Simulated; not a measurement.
**LiWN2: a listed cell, distorted in several ways**

Aim: see how energy, forces, stress and gap of LiWN2 answer to moves of single atoms, random distortions, distortions that keep the symmetry, other functionals. Nothing is relaxed unless a step says so.

Computed with an electronic-structure code (DFT PBE, scalar-relativistic, plane waves, PAW, unless a step's input says otherwise).

## 1. The starting structure

Symmetry: R3m, No. 160, trigonal system. Conventional cell: a = 2.961 Å, b = 2.961 Å, c = 16.210 Å, α = 90.00°, β = 90.00°, γ = 120.00°. Li (site symmetry 3m) has 6 N at 2.19 to 2.36 Å as nearest neighbours. W (site symmetry 3m) is surrounded by 6 N at 2.09 to 2.10 Å. Around N (site symmetry 3m) lie 3 W at 2.09 Å and 3 Li at 2.36 Å. Around N (site symmetry 3m) lie 3 W at 2.10 Å and 3 Li at 2.19 Å.

Coordinates:

```cif
data_structure
_symmetry_space_group_name_H-M 'R3m:H'
_symmetry_Int_Tables_number 160
_cell_length_a 2.9609
_cell_length_b 2.9609
_cell_length_c 16.2101
_cell_angle_alpha 90.000
_cell_angle_beta 90.000
_cell_angle_gamma 120.000
_cell_volume 123.07
loop_
_atom_site_label
_atom_site_type_symbol
_atom_site_symmetry_multiplicity
_atom_site_Wyckoff_symbol
_atom_site_fract_x
_atom_site_fract_y
_atom_site_fract_z
_atom_site_occupancy
Li1 Li 3 a 0.66667 0.33333 0.16243 1
W1 W 3 a 0.00000 0.00000 0.00331 1
N1 N 3 a 0.33333 0.66667 0.26274 1
N2 N 3 a 0.33333 0.66667 0.07818 1
```

The structure comes from the Materials Project (structure only).

## 2. Functional and cell changed: r2SCAN

What differs from the listed cell: strain xx, yy, zz, yz, xz, xy = -3.5, -3.5, -3.5, +0.0, +0.0, +0.0 %.

Contents of input.yaml:

```yaml
crystal:
  lattice:
    - [1.4284528371, 0.82471763, 5.2135852376]
    - [-1.4284528371, 0.82471763, 5.2135852376]
    - [0.0, -1.6494352601, 5.2135852376]
  atoms:
    - { symbol: Li, position: [0.170905, 0.170905, 0.170905] }
    - { symbol: W, position: [0.996686, 0.996686, 0.996686] }
    - { symbol: "N", position: [0.403924, 0.403924, 0.403924] }
    - { symbol: "N", position: [0.588484, 0.588484, 0.588484] }
basis:
  ecutwfc: 500
kpoints:
  mp_grid: { grid: [18, 18, 18] }
hamiltonian:
  xc: r2scan
scf:
  occupations: { method: gaussian, width: 0.1 }
output:
  forces: true
  stress: true
  eigenvalues: true
  populations: true
```

Log (excerpt; [...] marks lines left out):

```text
Warning: RAYON_NUM_THREADS=1 ignored (pool sized by the plan → 1); use --threads N
[...]
Pseudopotentials: kind: paw
Pseudopotential: Li, paw, valence charge 3, recommended cutoff 500 eV (meta_gga), Li.paw
Pseudopotential: W, paw, valence charge 14, recommended cutoff 500 eV (meta_gga), W.paw
Pseudopotential: N, paw, valence charge 5, recommended cutoff 500 eV (meta_gga), N.paw
Functional definition: r2SCAN
[...]
Crystal: 4 atoms, lattice volume = 36.852 Å³
Basis set: ecut = 500 eV, 949 PW (Γ), FFT grids on a1−a3, a2−a3, a3, exchange–correlation on 96×96×160 points (64 copies of the dense FFT grid, shifted against one another)
Bands: 18, of which v1, the nominal top of the filled ones, is band 14 counted from 1 (13 counted from 0)
Symmetry: 6 space group operations
Space group: R3m (ITA 160), of the structure as read, at distance tolerance 3.3e-5 Å
k-points: 580 of 5832 (time reversal used)
[...]
SCF iter   1: F=—  HF=-11374.048568 eV  |F-HF|=—  |Δ(HF+E_count)|=         —  Δρ=1.24e-2  dr2=6.56e-2  dr2_τ=3.06e-1  ethr=1.77e-3  ⟨swp⟩=5.4  Hψ=53727  notcnv=0
[...]
SCF iter   7: F=-11374.142867 eV  HF=-11374.142867 eV  |F-HF|=6.19e-9  |Δ(HF+E_count)|=   6.30e-8  Δρ=4.42e-6  dr2=5.23e-9  dr2_τ=6.96e-10  ethr=3.70e-10  ⟨swp⟩=6.6  Hψ=47638  notcnv=0
[...]
SCF converged after 7 iterations
Free energy (F): -11374.142867 eV
[...]
E sigma→0 (E₀):  -11374.138631 eV
Entropy (-TS):   -0.008472 eV (-2.118 meV/atom)
Fermi energy:    14.777849 eV
[...]
--- Forces (eV/Å), atoms counted from 1 ---
  atom   1  Li    -0.00000000     0.00000000    -0.07979331
  atom   2  W     -0.00000000     0.00000000    -0.00039742
  atom   3  N      0.00000000    -0.00000000     1.46032354
  atom   4  N     -0.00000000     0.00000000    -1.38012340
[...]
--- Stress (GPa, compression-positive) ---
       28.388510       0.000000       0.000000
        0.000000      28.388510       0.000000
        0.000000       0.000000      21.143545
  P = ⅓ Tr σ = 25.9735 GPa (259.735 kbar)
--- Band table (eV; the first three rows and the last of 580) ---
  k-point 0: bands = ["-62.5669", "-32.3470", "-26.2435", "-25.8675", "-25.8675", "-3.9867", "-0.8359", "5.9587", "8.2600", "8.2600", "12.0966", "13.2091", "13.2091", "14.4585", "14.4585", "15.6915", "21.3384", "21.3882"]
[...]
--- Löwdin populations: 4 sites ---
  site symbol       q [e]
     0     Li      2.2841
     1      W     12.8137
     2      N      5.8403
     3      N      5.9054
  spilling = 0.005798 (of n_electrons = 27.000000)
```

It took 23 s on 1 thread of an x86-64 CPU, shared host; peak memory 0.89 GiB.

Site by site:

```
atom  Löwdin electrons
 Li1              2.28
  W2             12.81
  N3              5.84
  N4              5.91
```

The Löwdin counts miss 0.16 of the 27 electrons, which the atomic orbitals do not span, so they are no charges.

## 3. A change within the space group

The change: strain xx, yy, zz, yz, xz, xy = -4.3, -4.3, +1.7, +0.0, +0.0, +0.0 %; atoms moved by 0.03 Å root mean square, at most 0.04 Å.

Contents of input.yaml:

```yaml
crystal:
  lattice:
    - [1.417305078, 0.8182814682, 5.4970990605]
    - [-1.417305078, 0.8182814682, 5.4970990605]
    - [0.0, -1.6365629366, 5.4970990605]
  atoms:
    - { symbol: Li, position: [0.1696393179, 0.1696393179, 0.1696393179] }
    - { symbol: W, position: [0.9977110961, 0.9977110961, 0.9977110961] }
    - { symbol: "N", position: [0.4063914933, 0.4063914933, 0.4063914933] }
    - { symbol: "N", position: [0.5862570927, 0.5862570927, 0.5862570927] }
basis:
  ecutwfc: 420
kpoints:
  mp_grid: { grid: [18, 18, 18] }
hamiltonian:
  xc: pbe
scf:
  occupations: { method: gaussian, width: 0.1 }
output:
  forces: true
  stress: true
  eigenvalues: true
```

Log (excerpt; [...] marks lines left out):

```text
Warning: RAYON_NUM_THREADS=1 ignored (pool sized by the plan → 1); use --threads N
[...]
[... 1 set-up line as earlier in the session ...]
Pseudopotential: Li, paw, valence charge 3, recommended cutoff 420 eV (normal), Li.paw
Pseudopotential: W, paw, valence charge 14, recommended cutoff 420 eV (normal), W.paw
Pseudopotential: N, paw, valence charge 5, recommended cutoff 420 eV (normal), N.paw
Functional definition: PBE
[...]
Crystal: 4 atoms, lattice volume = 38.252 Å³
Basis set: ecut = 420 eV, 757 PW (Γ), FFT grids on a1−a3, a2−a3, a3, exchange–correlation on 40×40×80 points (8 copies of the dense FFT grid, shifted against one another)
Bands: 18, of which v1, the nominal top of the filled ones, is band 14 counted from 1 (13 counted from 0)
[... 1 set-up line as earlier in the session ...]
Space group: R3m (ITA 160), of the structure as read, at distance tolerance 3.4e-5 Å
k-points: 580 of 5832 (time reversal used)
[...]
SCF converged after 6 iterations
Free energy (F): -11359.206027 eV
[...]
E sigma→0 (E₀):  -11359.202703 eV
Entropy (-TS):   -0.006648 eV (-1.662 meV/atom)
Fermi energy:    13.869208 eV
[...]
--- Forces (eV/Å), atoms counted from 1 ---
  atom   1  Li     0.00000000     0.00000000    -0.01360056
  atom   2  W     -0.00000000     0.00000000    -0.61077964
  atom   3  N     -0.00000000    -0.00000000     0.07204844
  atom   4  N      0.00000000    -0.00000000     0.55248330
[...]
--- Stress (GPa, compression-positive) ---
       22.442508       0.000000       0.000000
        0.000000      22.442508       0.000000
        0.000000       0.000000      -3.954090
  P = ⅓ Tr σ = 13.6436 GPa (136.436 kbar)
--- Band table (eV; the first three rows and the last of 580) ---
  k-point 0: bands = ["-61.1982", "-31.4200", "-25.4763", "-25.0942", "-25.0942", "-3.1656", "-0.5331", "5.8432", "8.7846", "8.7846", "11.5824", "13.0950", "13.0950", "13.9455", "13.9455", "14.0626", "19.6393", "19.6393"]
[...]
```

It took 8.9 s on 1 thread of an x86-64 CPU, shared host; peak memory 0.73 GiB.

## 4. A change within the space group

What differs from the listed cell: strain xx, yy, zz, yz, xz, xy = +2.2, +2.2, +0.7, +0.0, +0.0, +0.0 %; atoms moved by 0.10 Å root mean square, at most 0.16 Å.

Contents of input.yaml:

```yaml
crystal:
  lattice:
    - [1.5127642428, 0.8733948427, 5.4402558088]
    - [-1.5127642428, 0.8733948427, 5.4402558088]
    - [0.0, -1.7467896856, 5.4402558088]
  atoms:
    - { symbol: Li, position: [0.1645491951, 0.1645491951, 0.1645491951] }
    - { symbol: W, position: [0.9936283739, 0.9936283739, 0.9936283739] }
    - { symbol: "N", position: [0.4032374265, 0.4032374265, 0.4032374265] }
    - { symbol: "N", position: [0.5985840044, 0.5985840044, 0.5985840044] }
basis:
  ecutwfc: 420
kpoints:
  mp_grid: { grid: [18, 18, 18] }
hamiltonian:
  xc: pbe
scf:
  occupations: { method: gaussian, width: 0.1 }
output:
  forces: true
  stress: true
  eigenvalues: true
```

Log (excerpt; [...] marks lines left out):

```text
Warning: RAYON_NUM_THREADS=1 ignored (pool sized by the plan → 1); use --threads N
[...]
[... 5 set-up lines as earlier in the session ...]
[...]
Crystal: 4 atoms, lattice volume = 43.127 Å³
Basis set: ecut = 420 eV, 829 PW (Γ), FFT grids on a1−a3, a2−a3, a3, exchange–correlation on 48×48×80 points (8 copies of the dense FFT grid, shifted against one another)
Bands: 18, of which v1, the nominal top of the filled ones, is band 14 counted from 1 (13 counted from 0)
[... 1 set-up line as earlier in the session ...]
Space group: R3m (ITA 160), of the structure as read, at distance tolerance 3.5e-5 Å
k-points: 580 of 5832 (time reversal used)
[...]
SCF converged after 6 iterations
Free energy (F): -11359.106762 eV
[...]
E sigma→0 (E₀):  -11359.100213 eV
Entropy (-TS):   -0.013099 eV (-3.275 meV/atom)
Fermi energy:    12.399880 eV
[...]
--- Forces (eV/Å), atoms counted from 1 ---
  atom   1  Li     0.00000000     0.00000000    -0.08502749
  atom   2  W      0.00000000    -0.00000000     3.03850940
  atom   3  N     -0.00000000     0.00000000    -0.33367487
  atom   4  N      0.00000000     0.00000000    -2.61975875
[...]
--- Stress (GPa, compression-positive) ---
       -3.894620       0.000000      -0.000000
        0.000000      -3.894620      -0.000000
        0.000000      -0.000000       2.482919
  P = ⅓ Tr σ = -1.7688 GPa (-17.688 kbar)
--- Band table (eV; the first three rows and the last of 580) ---
  k-point 0: bands = ["-63.0940", "-33.8155", "-27.2682", "-27.1672", "-27.1672", "-4.7234", "-1.7469", "4.8246", "6.1199", "6.1199", "10.0207", "11.0743", "11.0743", "11.9504", "11.9504", "13.6205", "16.6065", "18.4929"]
[...]
```

Wall time 9.8 s (1 thread of an x86-64 CPU, shared host); peak memory 0.77 GiB.

## 5. A single atom displaced

The change: atom 2 (W) moved by 0.38 Å.

Contents of input.yaml:

```yaml
crystal:
  lattice:
    - [1.4804461043, 0.8547359568, 5.403350922]
    - [-1.4804461043, 0.8547359568, 5.403350922]
    - [0.0, -1.7094719137, 5.403350922]
  atoms:
    - { symbol: Li, position: [0.170905, 0.170905, 0.170905] }
    - { symbol: W, position: [1.1233370138, 0.8700349862, 0.996686] }
    - { symbol: "N", position: [0.403924, 0.403924, 0.403924] }
    - { symbol: "N", position: [0.588484, 0.588484, 0.588484] }
basis:
  ecutwfc: 420
kpoints:
  mp_grid: { grid: [18, 18, 18] }
hamiltonian:
  xc: pbe
scf:
  occupations: { method: gaussian, width: 0.1 }
output:
  forces: true
  stress: true
  eigenvalues: true
  populations: true
```

Log (excerpt; [...] marks lines left out):

```text
Warning: RAYON_NUM_THREADS=1 ignored (pool sized by the plan → 1); use --threads N
[...]
[... 5 set-up lines as earlier in the session ...]
[...]
Crystal: 4 atoms, lattice volume = 41.024 Å³
Basis set: ecut = 420 eV, 793 PW (Γ), FFT grids on a1−a3, a2−a3, a3, exchange–correlation on 40×40×80 points (8 copies of the dense FFT grid, shifted against one another)
Bands: 18, of which v1, the nominal top of the filled ones, is band 14 counted from 1 (13 counted from 0)
Symmetry: 1 space group operations
Space group: P1 (ITA 1), of the structure as read, at distance tolerance 3.4e-5 Å
k-points: 2920 of 5832 (time reversal used)
[...]
E sigma→0 (E₀):  -11358.866967 eV
Entropy (-TS):   -0.009667 eV (-2.417 meV/atom)
Fermi energy:    13.394512 eV
[...]
--- Forces (eV/Å), atoms counted from 1 ---
  atom   1  Li    -0.03584240    -0.01189479    -0.01842225
  atom   2  W     -4.59120376    -0.07026872     0.17115688
  atom   3  N      2.27363254    -0.84880191     0.94658393
  atom   4  N      2.35343037     0.93096958    -1.09928606
[...]
--- Stress (GPa, compression-positive) ---
       19.663058      -0.982099      -0.917858
       -0.982098       7.413867      -7.819752
       -0.917856      -7.819750      10.351675
  P = ⅓ Tr σ = 12.4762 GPa (124.762 kbar)
--- Band table (eV; the first three rows and the last of 2920) ---
  k-point 0: bands = ["-61.9760", "-32.8198", "-26.4135", "-26.1105", "-25.9840", "-3.8584", "-1.4266", "5.2192", "7.6042", "7.8091", "9.6563", "9.9424", "10.9644", "13.7770", "14.7292", "14.8524", "17.6816", "17.9753"]
[...]
--- Löwdin populations: 4 sites ---
  site symbol       q [e]
     0     Li      2.3021
     1      W     12.9084
     2      N      5.7809
     3      N      5.8485
  spilling = 0.005926 (of n_electrons = 27.000000)
```

Wall time 77 s (1 thread of an x86-64 CPU, shared host); peak memory 1.3 GiB.

Per atom:

```
atom  Löwdin electrons
 Li1              2.30
  W2             12.91
  N3              5.78
  N4              5.85
```

The Löwdin counts miss 0.16 of the 27 electrons, which the atomic orbitals do not span, so they are no charges.

## 6. Functional and cell changed: PBEsol

The change: strain xx, yy, zz, yz, xz, xy = -1.6, -1.6, -1.6, +0.0, +0.0, +0.0 %.

Contents of input.yaml:

```yaml
crystal:
  lattice:
    - [1.4573659495, 0.8414106232, 5.3191126811]
    - [-1.4573659495, 0.8414106232, 5.3191126811]
    - [0.0, -1.6828212466, 5.3191126811]
  atoms:
    - { symbol: Li, position: [0.170905, 0.170905, 0.170905] }
    - { symbol: W, position: [0.996686, 0.996686, 0.996686] }
    - { symbol: "N", position: [0.403924, 0.403924, 0.403924] }
    - { symbol: "N", position: [0.588484, 0.588484, 0.588484] }
basis:
  ecutwfc: 420
kpoints:
  mp_grid: { grid: [18, 18, 18] }
hamiltonian:
  xc: pbesol
scf:
  occupations: { method: gaussian, width: 0.1 }
output:
  forces: true
  stress: true
  eigenvalues: true
  populations: true
```

Log (excerpt; [...] marks lines left out):

```text
Warning: RAYON_NUM_THREADS=1 ignored (pool sized by the plan → 1); use --threads N
[...]
[... 4 set-up lines as earlier in the session ...]
Functional definition: PBEsol
[...]
Crystal: 4 atoms, lattice volume = 39.135 Å³
Basis set: ecut = 420 eV, 773 PW (Γ), FFT grids on a1−a3, a2−a3, a3, exchange–correlation on 40×40×80 points (8 copies of the dense FFT grid, shifted against one another)
Bands: 18, of which v1, the nominal top of the filled ones, is band 14 counted from 1 (13 counted from 0)
[... 2 set-up lines as earlier in the session ...]
k-points: 580 of 5832 (time reversal used)
[...]
E sigma→0 (E₀):  -11218.880088 eV
Entropy (-TS):   -0.009360 eV (-2.340 meV/atom)
Fermi energy:    13.584509 eV
[...]
--- Forces (eV/Å), atoms counted from 1 ---
  atom   1  Li    -0.00000000     0.00000000    -0.02197566
  atom   2  W      0.00000000    -0.00000000     0.00676148
  atom   3  N      0.00000000    -0.00000000     0.31611113
  atom   4  N      0.00000000     0.00000000    -0.30081461
[...]
--- Stress (GPa, compression-positive) ---
        3.834474      -0.000000       0.000000
        0.000000       3.834474       0.000000
        0.000000       0.000000       3.183421
  P = ⅓ Tr σ = 3.6175 GPa (36.175 kbar)
--- Band table (eV; the first three rows and the last of 580) ---
  k-point 0: bands = ["-61.6654", "-31.2587", "-25.9162", "-25.6638", "-25.6638", "-3.6036", "-0.7007", "5.5857", "7.7932", "7.7932", "11.3338", "12.3340", "12.3340", "13.2893", "13.2893", "14.3608", "19.0269", "19.5665"]
[...]
--- Löwdin populations: 4 sites ---
  site symbol       q [e]
     0     Li      2.3013
     1      W     12.8780
     2      N      5.7962
     3      N      5.8612
  spilling = 0.006047 (of n_electrons = 27.000000)
```

Wall time 12 s (1 thread of an x86-64 CPU, shared host); peak memory 0.72 GiB.

Per atom:

```
atom  Löwdin electrons
 Li1              2.30
  W2             12.88
  N3              5.80
  N4              5.86
```

The Löwdin counts miss 0.16 of the 27 electrons, which the atomic orbitals do not span, so they are no charges.

## 7. Random moves and strain, cell strained

What differs from the listed cell: strain xx, yy, zz, yz, xz, xy = -1.1, -0.3, -0.3, +0.0, +0.1, +0.0 %; atoms moved by 0.06 Å root mean square, at most 0.08 Å.

Contents of input.yaml:

```yaml
crystal:
  lattice:
    - [1.4674350623, 0.8519559142, 5.3851884233]
    - [-1.4619236443, 0.8519559142, 5.3836783683]
    - [0.002755709, -1.7050465322, 5.3846128903]
  atoms:
    - { symbol: Li, position: [0.1830033433, 0.1589768017, 0.1668835412] }
    - { symbol: W, position: [0.988513344, 1.0073927884, 0.9965374243] }
    - { symbol: "N", position: [0.3733199519, 0.4103763499, 0.4240744774] }
    - { symbol: "N", position: [0.6151623608, 0.58325306, 0.5725035571] }
basis:
  ecutwfc: 420
kpoints:
  mp_grid: { grid: [14, 14, 14] }
hamiltonian:
  xc: pbe
scf:
  occupations: { method: gaussian, width: 0.1 }
output:
  forces: true
  stress: true
  eigenvalues: true
```

Log (excerpt; [...] marks lines left out):

```text
Warning: RAYON_NUM_THREADS=1 ignored (pool sized by the plan → 1); use --threads N
[...]
[... 5 set-up lines as earlier in the session ...]
[...]
Crystal: 4 atoms, lattice volume = 40.332 Å³
Basis set: ecut = 420 eV, 791 PW (Γ), FFT grids on a1−a2, a1−a3, a2, exchange–correlation on 40×40×80 points (8 copies of the dense FFT grid, shifted against one another)
Bands: 18, of which v1, the nominal top of the filled ones, is band 14 counted from 1 (13 counted from 0)
[... 2 set-up lines as earlier in the session ...]
k-points: 1376 of 2744 (time reversal used)
[...]
SCF converged after 6 iterations
Free energy (F): -11359.376627 eV
[...]
E sigma→0 (E₀):  -11359.372592 eV
Entropy (-TS):   -0.008070 eV (-2.018 meV/atom)
Fermi energy:    13.283230 eV
[...]
--- Forces (eV/Å), atoms counted from 1 ---
  atom   1  Li     0.01486682     0.01403633     0.13490781
  atom   2  W      0.02938259    -0.05779571    -0.38366873
  atom   3  N      0.37949377     0.41965217     0.89741046
  atom   4  N     -0.42374878    -0.37588406    -0.64859674
[...]
--- Stress (GPa, compression-positive) ---
        4.663892      -2.596454       3.995826
       -2.596455       7.781587       3.766211
        3.995826       3.766211       5.881281
  P = ⅓ Tr σ = 6.1089 GPa (61.089 kbar)
--- Band table (eV; the first three rows and the last of 1376) ---
  k-point 0: bands = ["-62.0619", "-32.4796", "-26.3057", "-26.0884", "-26.0482", "-3.8625", "-1.0394", "5.4363", "7.3511", "7.5809", "10.9598", "11.9291", "12.0014", "12.7540", "13.2483", "14.1812", "18.1583", "19.0464"]
[...]
```

Run time: 22 s. Hardware: 1 thread of an x86-64 CPU, shared host; peak memory 1.2 GiB.

Sizes of the forces (eV/Å): Li1 0.14, W2 0.39, N3 1.06, N4 0.86.

## 8. Results

| step | case | energy (meV/atom) | pressure (GPa) | largest force (eV/Å) | gap on the mesh (eV) |
| --- | --- | --- | --- | --- | --- |
| 2 | functional and cell changed: r2SCAN | n/a | 26.0 | 1.46 | 0.00 |
| 3 | a change within the space group | +0.0 | 13.6 | 0.61 | 0.00 |
| 4 | a change within the space group | +25.6 | -1.8 | 3.04 | 0.00 |
| 5 | a single atom displaced | +83.9 | 12.5 | 4.59 | 0.00 |
| 6 | functional and cell changed: PBEsol | n/a | 3.6 | 0.32 | 0.00 |
| 7 | random moves and strain, cell strained | -42.5* | 6.1 | 1.06 | 0.00 |

Energies are counted from step 3, with the smearing taken to zero; a star marks another k mesh, which can shift energies by itself, so starred rows don't rank against the others. Other atoms or functionals have another zero of energy (n/a). A gap of 0.00 means none on the mesh at this level.

**Reading.** Among the distorted cells of the listed formula and level the largest force, 4.59 eV/Å, acts on W2 in step 5. The distorted cells of the listed formula and level show no gap on the mesh. Spin-orbit coupling is left out for W. Spin polarisation is off in the runs that give these values; a magnetic solution could lie lower.
